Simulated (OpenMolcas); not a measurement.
# Re²⁺ among point charges: CASSCF and CASPT2 levels and susceptibility

How does a field of 3 point charges split the states of Re²⁺, and what χT follows?

The numbers are computed with OpenMolcas 26.06 (state-averaged CASSCF and CASPT2, spin-orbit coupling by RASSI with atomic mean-field integrals), except any that are marked as measured or tabulated.

### Step 1. The system

| Item | Value |
| --- | --- |
| Species | Re²⁺ (rhenium, Z = 75, 73 electrons) |
| Basis | ANO-RCC-VDZP [7s6p4d2f1g], 68 functions |
| Scalar Hamiltonian | DKH2, point nucleus |
| Inactive shells | 1s 2s 2p 3s 3p 3d 4s 4p 4d 4f 5s 5p |
| Active space | 5 electrons in 5 orbitals (5d) |
| Some configurations of this space | 5d5 |
| Orbitals | optimised for each spin and parity, averaged over all roots |

The outer shells:

5d5
```
5d [↑ ][↑ ][↑ ][↑ ][↑ ]
```

The ion sits among 3 point charges of -3 e arranged as a planar triangle (D3h), 2.12 Å from the ion.

Each step is its own input file, run in one work folder so that later steps find the files of earlier ones. Labels, J, g values, rates, χT and fits are worked out afterwards by a script from the matrices that RASSI stores.

### Step 2. One- and two-electron integrals

a.inp reads:

```
&GATEWAY
Coord
1

Re 0.0 0.0 0.0
Basis=ANO-RCC-VDZP
Group=NoSym
NoMove
AngMom=0.0 0.0 0.0
AMFI
XField
3 Angstrom 0
2.120000 0.000000 0.000000 -3.000000
-1.060000 1.835974 0.000000 -3.000000
-1.060000 -1.835974 0.000000 -3.000000
&SEWARD
```

Command:

```
$ OMP_NUM_THREADS=1 MOLCAS_MEM=1689 MOLCAS_PROJECT=a pymolcas a.inp > a.log
```

Output:

```text
Basis set label: RE.ANO-RCC...7S6P4D2F1G.

      Electronic valence basis set:
      ------------------
      Associated Effective Charge  75.000000 au
      Associated Actual Charge     75.000000 au
      Nuclear Model: Point charge

      Shell  nPrim  nBasis  Cartesian Spherical Contaminant
         s      24       7        X
         p      21       6        X
         d      15       4                 X
         f      11       2                 X
         g       4       1                 X
                  Relativistic Douglas-Kroll-Hess integrals:
                    - DKH order of Hamiltonian: 2
                    - DKH order of Properties : 0
                  Atomic mean-field integrals
```

### Step 3. Reference wave functions, sextets, 1 root

a.inp reads:

```
&RASSCF
FileOrb=start.orb
Symmetry=1
Spin=6
nActEl=5 0 0
Inactive=34
Ras2=5
CIRoot=1 1 1
SDav=1
CIMx=300
Iter=120 100
PrWF=0.3
OrbListing=Nothing
MaxOrb=0
>>> COPY $Project.JobIph JOB001
```

start.orb holds the contracted functions of the basis, ordered by shell, or the orbitals of the step before.

Output, cut to the lines that bear on the results:

```text
[...]
      Number of active orbitals                  5
[...]
      Spin quantum number                      2.5
[...]
      Active orbitals                            5
[...]
      Number of CSFs                             1
      Number of root(s) required                 1
[...]
      Convergence after 14 iterations
[...]
      Natural orbitals and occupation numbers for root  1
      sym 1:   1.000000   1.000000   1.000000   1.000000   1.000000
::    RASSCF root number  1 Total energy: -16680.48652703
```

### Step 4. CASSCF: quartets, 24 roots

a.inp reads:

```
&RASSCF
FileOrb=start.orb
Symmetry=1
Spin=4
nActEl=5 0 0
Inactive=34
Ras2=5
CIRoot=24 24 1
SDav=24
CIMx=300
Iter=120 100
PrWF=0.3
OrbListing=Nothing
MaxOrb=0
>>> COPY $Project.JobIph JOB002
```

Output, cut to the lines that bear on the results:

```text
[...]
      Number of active orbitals                  5
[...]
      Spin quantum number                      1.5
[...]
      Active orbitals                            5
[...]
      Number of CSFs                            24
      Number of root(s) required                24
[...]
      Convergence after  9 iterations
[...]
      Natural orbitals and occupation numbers for root  1
      sym 1:   1.000000   1.000000   1.990046   1.000000   0.009954
      Natural orbitals and occupation numbers for root  2
      sym 1:   0.009967   1.000000   1.990060   1.000000   0.999973
      Natural orbitals and occupation numbers for root  3
      sym 1:   0.830497   0.830286   0.521171   1.648542   1.169503
::    RASSCF root number  1 Total energy: -16680.53676876
::    RASSCF root number  2 Total energy: -16680.53676876
::    RASSCF root number  3 Total energy: -16680.47590372
[...]
::    RASSCF root number 21 Total energy: -16680.24638092
::    RASSCF root number 22 Total energy: -16680.24638092
::    RASSCF root number 23 Total energy: -16680.14208701
::    RASSCF root number 24 Total energy: -16680.14208701
```

### Step 5. Reference wave functions, doublets, 75 roots

a.inp reads:

```
&RASSCF
FileOrb=start.orb
Symmetry=1
Spin=2
nActEl=5 0 0
Inactive=34
Ras2=5
CIRoot=75 75 1
SDav=75
CIMx=300
Iter=120 100
PrWF=0.3
OrbListing=Nothing
MaxOrb=0
>>> COPY $Project.JobIph JOB003
```

Output, cut to the lines that bear on the results:

```text
[...]
      Number of active orbitals                  5
[...]
      Spin quantum number                      0.5
[...]
      Active orbitals                            5
[...]
      Number of CSFs                            75
      Number of root(s) required                75
[...]
      Convergence after 10 iterations
[...]
      Natural orbitals and occupation numbers for root  1
      sym 1:   0.079388   1.975445   0.988124   1.872132   0.084911
      Natural orbitals and occupation numbers for root  2
      sym 1:   0.090028   1.975416   1.872132   0.988124   0.074299
      Natural orbitals and occupation numbers for root  3
      sym 1:   0.481680   1.976981   1.023577   0.974680   0.543081
::    RASSCF root number  1 Total energy: -16680.50587652
::    RASSCF root number  2 Total energy: -16680.50587652
::    RASSCF root number  3 Total energy: -16680.47967021
[...]
::    RASSCF root number 27 Total energy: -16680.35904578
::    RASSCF root number 28 Total energy: -16680.35843906
::    RASSCF root number 29 Total energy: -16680.35843906
::    RASSCF root number 30 Total energy: -16680.35239394
```

### Step 6. RASSI: spin-orbit coupling between the states

a.inp reads:

```
&RASSI
NrOfJobIphs=3 1 24 75
1
1 2 3 4 5 6 7 8 9 10 11 12 13 14 15 16 17 18 19 20 21 22 23 24
1 2 3 4 5 6 7 8 9 10 11 12 13 14 15 16 17 18 19 20 21 22 23 24 25 26 27
28 29 30 31 32 33 34 35 36 37 38 39 40 41 42 43 44 45 46 47 48 49 50 51
52 53 54 55 56 57 58 59 60 61 62 63 64 65 66 67 68 69 70 71 72 73 74 75
IphNames
JOB001
JOB002
JOB003
EJob
SpinOrbit
DIPRint=1.0
SOCoupling=1000.0
Subsets=2
Property=9
'ANGMOM' 1 'ANGMOM' 2 'ANGMOM' 3 'MLTPL  1' 1 'MLTPL  1' 2 'MLTPL  1' 3
'AMFI' 1 'AMFI' 2 'AMFI' 3
SOProperty=3
'ANGMOM' 1 'ANGMOM' 2 'ANGMOM' 3
```

Output:

```text
SPIN-FREE ENERGIES:
  (Shifted by EMIN (a.u.) =     -16680.5367687569)

 SF State       Relative EMIN(au)   Rel lowest level(eV)    D:o, cm**(-1)      L_eff

     2             0.0000000000        0.0000000000              0.0000         2.6
     3             0.0000000011        0.0000000300              0.0002         2.6
    26             0.0308922389        0.8406206452           6780.0627         3.2
    27             0.0308922397        0.8406206665           6780.0629         3.2
     1             0.0502417295        1.3671471081          11026.7851         0.0
    28             0.0570985454        1.5537305732          12531.6822         4.2
    29             0.0570985454        1.5537305732          12531.6822         4.2
    30             0.0599001474        1.6299660478          13146.5628         2.1
     4             0.0608650412        1.6562221457          13358.3325         1.7
     5             0.0608650459        1.6562222731          13358.3335         1.7
    31             0.0617310304        1.6797869116          13548.3951         3.4
    32             0.0617310304        1.6797869116          13548.3951         3.4
    33             0.0735184343        2.0005385120          16135.4313         3.0
     6             0.0745646563        2.0290076636          16365.0505         3.4
     7             0.0782410902        2.1290485253          17171.9344         3.4
    34             0.0878015171        2.3892009954          19270.2056         4.2
     8             0.0906901284        2.4678041139          19904.1825         2.8
     9             0.0906901331        2.4678042396          19904.1835         2.8
    35             0.1004444011        2.7332313941          22044.9979         3.9
    36             0.1004444018        2.7332314127          22044.9981         3.9
    37             0.1026854325        2.7942129652          22536.8474         2.8
    38             0.1036519285        2.8205126619          22748.9688         2.8
    39             0.1140752120        3.1041446537          25036.6151         2.6
    40             0.1140752166        3.1041447796          25036.6161         2.6
    41             0.1157651895        3.1501312864          25407.5223         4.8
    42             0.1157651907        3.1501313182          25407.5226         4.8
    10             0.1214636566        3.3051944734          26658.1912         2.1
    43             0.1298399003        3.5331236772          28496.5643         3.1
    44             0.1298399078        3.5331238811          28496.5659         3.1
    45             0.1312852765        3.5724543660          28813.7877         4.3
    46             0.1323607678        3.6017199773          29049.8307         4.1
    11             0.1354420657        3.6855663638          29726.0974         3.6
    12             0.1354420676        3.6855664151          29726.0979         3.6
    47             0.1400077768        3.8098056924          30728.1552         4.4
    48             0.1411622593        3.8412207609          30981.5348         4.5
    49             0.1504600114        4.0942254853          33022.1555         4.0
    50             0.1504600156        4.0942255989          33022.1565         4.0
    13             0.1589221517        4.3244920530          34879.3807         0.9
    14             0.1618987640        4.4054897987          35532.6715         3.0
    15             0.1633979345        4.4462843067          35861.7014         2.9
Eigenvalues of complex Hamiltonian:
   -----------------------------------
  (Shifted by EMIN (a.u.) =     -16680.5367687569)

 SO State       Relative EMIN(au)   Rel lowest level(eV)    D:o, cm**(-1)     J-value

     1            -0.0190904293        0.0000000000              0.0000         2.3
     2            -0.0190904293        0.0000000000              0.0000         2.3
     3            -0.0120132276        0.1925804692           1553.2662         2.7
     4            -0.0120132276        0.1925804692           1553.2662         2.7
     5            -0.0009552519        0.4934833170           3980.2114         2.7
     6            -0.0009552519        0.4934833170           3980.2114         2.7
     7             0.0100308151        0.7924294291           6391.3744         2.4
     8             0.0100308151        0.7924294291           6391.3744         2.4
     9             0.0232172476        1.1512505377           9285.4618         3.1
    10             0.0232172476        1.1512505377           9285.4618         3.1
    11             0.0266921563        1.2458076208          10048.1161         2.4
    12             0.0266921563        1.2458076208          10048.1161         2.4
    13             0.0345148779        1.4586747175          11765.0050         2.6
    14             0.0345148779        1.4586747175          11765.0050         2.6
    15             0.0389138408        1.5783765966          12730.4658         2.2
    16             0.0389138408        1.5783765966          12730.4658         2.2
    17             0.0399139303        1.6055904200          12949.9601         1.5
    18             0.0399139303        1.6055904200          12949.9601         1.5
    19             0.0418833764        1.6591817766          13382.2035         2.3
    20             0.0418833764        1.6591817766          13382.2035         2.3
    21             0.0480555411        1.8271349341          14736.8371         2.1
    22             0.0480555411        1.8271349341          14736.8371         2.1
    23             0.0513558736        1.9169415577          15461.1764         2.7
    24             0.0513558736        1.9169415577          15461.1764         2.7
    25             0.0568089579        2.0653275402          16657.9900         2.5
    26             0.0568089579        2.0653275402          16657.9900         2.5
    27             0.0568560570        2.0666091715          16668.3271         2.8
    28             0.0568560570        2.0666091715          16668.3271         2.8
    29             0.0606346558        2.1694300847          17497.6337         2.6
    30             0.0606346558        2.1694300847          17497.6337         2.6
    31             0.0641216802        2.2643168524          18262.9471         2.8
    32             0.0641216802        2.2643168524          18262.9471         2.8
    33             0.0661044105        2.3182696915          18698.1061         2.4
    34             0.0661044105        2.3182696915          18698.1061         2.4
    35             0.0684775319        2.3828456156          19218.9460         2.5
    36             0.0684775319        2.3828456156          19218.9460         2.5
    37             0.0710971638        2.4541294292          19793.8887         3.4
    38             0.0710971638        2.4541294292          19793.8887         3.4
    39             0.0713250860        2.4603315076          19843.9119         2.7
    40             0.0713250860        2.4603315076          19843.9119         2.7
    41             0.0736788845        2.5243816280          20360.5109         2.6
Weights of the five most important spin-orbit-free states for each spin-orbit state.

 SO State  Total energy (au)           Spin-free states, spin, and weights
 -------------------------------------------------------------------------------------------------------
    1        -0.019090       2 1.5  0.4516    3 1.5  0.4516   26 0.5  0.0229   27 0.5  0.0229    4 1.5  0.0118
    2        -0.019090       2 1.5  0.4516    3 1.5  0.4516   26 0.5  0.0229   27 0.5  0.0229    4 1.5  0.0118
    3        -0.012013       2 1.5  0.4372    3 1.5  0.4372   27 0.5  0.0260   26 0.5  0.0260   31 0.5  0.0203
    4        -0.012013       2 1.5  0.4372    3 1.5  0.4372   27 0.5  0.0260   26 0.5  0.0260   31 0.5  0.0203
    5        -0.000955       3 1.5  0.4679    2 1.5  0.4679   32 0.5  0.0190   31 0.5  0.0190    4 1.5  0.0052
    6        -0.000955       3 1.5  0.4679    2 1.5  0.4679   32 0.5  0.0190   31 0.5  0.0190    4 1.5  0.0052
    7         0.010031       3 1.5  0.4858    2 1.5  0.4858   37 0.5  0.0083   38 0.5  0.0075   47 0.5  0.0031
    8         0.010031       3 1.5  0.4858    2 1.5  0.4858   37 0.5  0.0083   38 0.5  0.0075   47 0.5  0.0031
    9         0.023217      27 0.5  0.4239   26 0.5  0.4239    2 1.5  0.0263    3 1.5  0.0263    4 1.5  0.0210
   10         0.023217      27 0.5  0.4239   26 0.5  0.4239    2 1.5  0.0263    3 1.5  0.0263    4 1.5  0.0210
   11         0.026692      30 0.5  0.2836   26 0.5  0.1381   27 0.5  0.1381    4 1.5  0.0970    5 1.5  0.0970
   12         0.026692      30 0.5  0.2836   26 0.5  0.1381   27 0.5  0.1381    4 1.5  0.0970    5 1.5  0.0970
```

These steps took 29 s in all on 1 thread, shared host.

States without spin-orbit coupling:

| state | degeneracy | E (cm-1) | free-ion L (%) |
| --- | --- | --- | --- |
| 4E | 2 | 0 | F (74) |
| 2E | 2 | 6780 | F (42) |
| 6A1 | 1 | 11027 | S (100) |
| 2E | 2 | 12532 | G (75) |
| 2A1 | 1 | 13147 | D (52) |
| 4E | 2 | 13358 | D (44) |
| doublet | 2 | 13548 | F (45) |
| doublet | 1 | 16135 | F (49) |
| 4A2 | 1 | 16365 | G (66) |
| 4A1 | 1 | 17172 | G (65) |
| doublet | 1 | 19270 | H (45) |
| quartet | 2 | 19904 | F (87) |
| doublet | 2 | 22045 | H (38) |
| 2A2 | 1 | 22537 | F (99) |
| 2A1 | 1 | 22749 | F (100) |
| doublet | 2 | 25037 | D (71) |
| doublet | 2 | 25408 | H (92) |
| quartet | 1 | 26658 | D (84) |
| 2E | 2 | 28497 | G (52) |
| doublet | 1 | 28814 | F (38) |
| doublet | 1 | 29050 | F (41) |
| quartet | 2 | 29726 | G (100) |
| doublet | 1 | 30728 | H (39) |
| doublet | 1 | 30982 | H (53) |

With spin-orbit coupling:

```
E (cm-1)  Degeneracy  2S+1                g
     0.0           2     4   0.17 0.17 2.13
    1553           2     4   0.00 0.00 1.79
    3980           2     4   0.00 0.00 5.64
    6391           2     4   0.01 0.01 9.58
    9285           2     2   0.00 0.00 3.79
   10048           2     2   1.65 1.99 1.99
   11765           2     2   1.00 3.17 3.17
   12730           2     6   0.00 0.00 5.24
   12950           2     6   0.04 0.04 8.98
   13382           2     2   0.08 0.08 5.46
   14737           2     4   0.19 0.19 2.64
   15461           2     4   0.29 0.29 1.42
   16658           2     2   0.00 0.00 2.80
   16668           2     2   0.10 0.10 6.19
   17498           2     2   0.00 0.00 9.06
   18263           2     4   1.03 1.03 1.66
   18698           2     4   0.00 0.00 0.76
   19219           2     4   1.83 1.83 2.96
   19794           2     4   1.83 1.83 2.03
   19844           2     4   0.00 0.00 3.23
   20361           2     4   1.55 1.55 6.06
   20981           2     2   1.61 1.61 2.15
   21221           2     4   0.24 0.24 7.05
   22972           2     4  0.00 0.00 10.79
```

The table of states holds 24 of 67 computed; the rest, higher up, is left out. Labels of spin-orbit levels are those of the rotation subgroup (D3 for D3h). Principal g values are given for doublets only; a zero marks a field direction without first-order Zeeman splitting.

Powder χT (cm³ K/mol): 0.15 at 2 K, 0.15 at 5 K, 0.15 at 10 K, 0.16 at 20 K, 0.18 at 50 K, 0.21 at 100 K, 0.25 at 150 K, 0.28 at 200 K, 0.32 at 250 K, 0.35 at 300 K.

[end of part 1 of 2]
